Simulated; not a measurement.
# AgI6: a trial structure relaxed, part 3 of 3

The task: take a trial cell of AgI6 to zero force and stress.

DFT PBE, scalar-relativistic, plane waves, PAW. The steps go on from the part before.

### Step 4. Relaxation repeated from the relaxed cell

Contents of input.yaml:

```yaml
crystal:
  lattice:
    - [0.0, 5.1204949879, 5.1204949879]
    - [5.1204949879, 0.0, 5.1204949879]
    - [5.1204949879, 5.1204949879, 0.0]
  atoms:
    - { symbol: Ag, position: [0.0, 0.0, 0.0] }
    - { symbol: I, position: [0.5, 0.5, 0.0] }
    - { symbol: I, position: [0.5, 0.0, 0.5] }
    - { symbol: I, position: [0.0, 0.0, 0.5] }
    - { symbol: I, position: [0.0, 0.5, 0.0] }
    - { symbol: I, position: [0.0, 0.5, 0.5] }
    - { symbol: I, position: [0.5, 0.0, 0.0] }
basis:
  ecutwfc: 420
kpoints:
  mp_grid: { grid: [6, 6, 6] }
hamiltonian:
  xc: pbe
scf:
  occupations: { method: gaussian, width: 0.1 }
output:
  forces: true
  stress: true
  eigenvalues: true
  write_density: true
  write_potential: true
  elf: true
  volumetric_format: npy
relax:
  adjacent_minimum: "off"
  f_tol: 0.01
  max_steps: 80
  cell: { stress_tol: 0.05 }
```

Command:

```console
$ dft run input.yaml --threads 1 --pin off --max-ram 2048MiB --backend cpu --events-out ev --progress --plain --runs-dir out
```

What it wrote (excerpt; [...] marks lines left out):

```text
Warning: RAYON_NUM_THREADS=1 ignored (pool sized by the plan → 1); use --threads N
[...]
Pseudopotentials: kind: paw
Pseudopotential: Ag, paw, valence charge 19, recommended cutoff 420 eV (normal), Ag.paw
Pseudopotential: I, paw, valence charge 17, recommended cutoff 420 eV (normal), I.paw
Functional definition: PBE
[...]
Crystal: 7 atoms, lattice volume = 268.513 Å³
[...]
  cell:  # Å, volume = 268.5133 Å³
    - [0.0, 5.1204949879, 5.1204949879]
    - [5.1204949879, 0.0, 5.1204949879]
    - [5.1204949879, 5.1204949879, 0.0]
  atoms:
    - { symbol: Ag, position: [0.0, 0.0, 0.0] }
    - { symbol: I, position: [0.5, 0.5, 0.0] }
    - { symbol: I, position: [0.5, 0.0, 0.5] }
    - { symbol: I, position: [0.0, 0.0, 0.5] }
    - { symbol: I, position: [0.0, 0.5, 0.0] }
    - { symbol: I, position: [0.0, 0.5, 0.5] }
    - { symbol: I, position: [0.5, 0.0, 0.0] }
```

Wall time 45 s (1 thread of Arm Neoverse V1, shared host); peak memory 0.62 GiB.

Relaxation path:

```csv
step,energy from step 1 (eV/cell),largest force component (eV/Å),pressure (GPa),volume (Å³)
1,0.0000,0.0000,-0.01,268.51
2,0.0000,0.0000,-0.01,268.51
```

Step 1 is the start. Step 2 repeats the geometry before it on a plane-wave basis chosen anew for that cell, so its energy need not be comparable with the rows above.

Lengths and angles in the start's conventional setting:

|  | before | after | change |
| --- | --- | --- | --- |
| a (Å) | 10.241 | 10.241 | 0.0 % |
| b (Å) | 10.241 | 10.241 | 0.0 % |
| c (Å) | 10.241 | 10.241 | 0.0 % |
| volume (Å³/atom) | 38.36 | 38.36 | 0.0 % |
| shortest distance (Å) | 3.621 | 3.621 | 0.0 % |
| space group (0.01 Å) | Fm-3m | Fm-3m | same |

Forces and stress were held to the start's 48 operations: a distortion of lower symmetry was not tested.

Axes a, b and c in the maps are those of this run's conventional cell (a, b, c = 10.241, 10.241, 10.241 Å).

Density in a lattice plane of the grid's cell (edges 10.24 and 10.24 Å, at 0.000 of the third edge), which holds Ag and I.

Ten even steps from ' ' (0.00 e/Å³) to '@' (21.11 e/Å³):
```
==::                                          ::
                                                
                                                
          ..--..                  ..--..        
          ==@@==                  ==@@==        
          ..--..                  ..--..        
                                                
                                                
                      ::==::                    
                      ++@@++                    
                      ::==::                    
                                                
                                                
          ..--..                  ..--..        
          ==@@==                  ==@@==        
          ..--..                  ..--..        
                                                
                                                
==::                                          ::
@@++                                          ++
```
Columns run along the first of these edges and rows up along the second, over one cell in 24 and 20 even steps from the bottom left corner. Atoms in the plane (fractional): Ag at (0.00, 0.00), Ag at (0.50, 0.50), I at (0.25, 0.75), I at (0.75, 0.25), I at (0.25, 0.25), I at (0.75, 0.75).

ELF in the same plane.

Values, 12 rows by 12 columns:
```
0.40 0.15 0.12 0.38 0.24 0.02 0.00 0.02 0.24 0.38 0.12 0.16
0.04 0.12 0.71 0.63 0.74 0.24 0.01 0.24 0.74 0.63 0.70 0.12
0.01 0.38 0.63 0.68 0.63 0.38 0.01 0.38 0.63 0.74 0.63 0.38
0.01 0.24 0.74 0.63 0.71 0.12 0.04 0.12 0.70 0.63 0.74 0.24
0.00 0.02 0.24 0.38 0.12 0.15 0.40 0.16 0.12 0.38 0.24 0.02
0.00 0.00 0.01 0.01 0.04 0.40 0.89 0.40 0.04 0.01 0.01 0.00
0.00 0.02 0.24 0.38 0.12 0.16 0.40 0.15 0.12 0.38 0.24 0.02
0.01 0.24 0.74 0.63 0.70 0.12 0.04 0.12 0.71 0.63 0.74 0.24
0.01 0.38 0.63 0.74 0.63 0.38 0.01 0.38 0.63 0.68 0.63 0.38
0.04 0.12 0.70 0.63 0.74 0.24 0.01 0.24 0.74 0.63 0.71 0.12
0.40 0.16 0.12 0.38 0.24 0.02 0.00 0.02 0.24 0.38 0.12 0.15
0.89 0.40 0.04 0.01 0.01 0.00 0.00 0.00 0.01 0.01 0.04 0.40
```
Columns run along the first of these edges and rows up along the second, over one cell in 12 and 12 even steps from the bottom left corner. Atoms in the plane (fractional): Ag at (0.00, 0.00), Ag at (0.50, 0.50), I at (0.25, 0.75), I at (0.75, 0.25), I at (0.25, 0.25), I at (0.75, 0.75).

Both are smooth fields of the valence electrons: close to the nuclei they are not physical.

The highest ELF values outside the cores: 0.76 beside I, off the lines to its neighbours, 1.3 Å from I.

### Step 5. Summary of results

What follows sums up all 3 parts. Changes of volume or cell count from the first structure of part 1.

```
                              quantity                                                                         value
symmetry at the end (tolerance 0.05 Å)                                                   space group Fm-3m (No. 225)
                     conventional cell  a = 10.241 Å, b = 10.241 Å, c = 10.241 Å, α = 90.00°, β = 90.00°, γ = 90.00°
                                volume                                                                 38.36 Å³/atom
              energy over the elements                                                                 +0.48 eV/atom
                       gap on the mesh                                                                  none (metal)
```

The space group Fm-3m (No. 225) is kept, and the volume per atom shrinks by 12.6 % from the first guess. With a positive formation energy it can't be a ground state. No finished test with a distortion of lower symmetry is shown, so the end may be a saddle point. The runs treat I without spin-orbit coupling. Spin polarisation is off in the runs that give these values; a magnetic solution could lie lower.
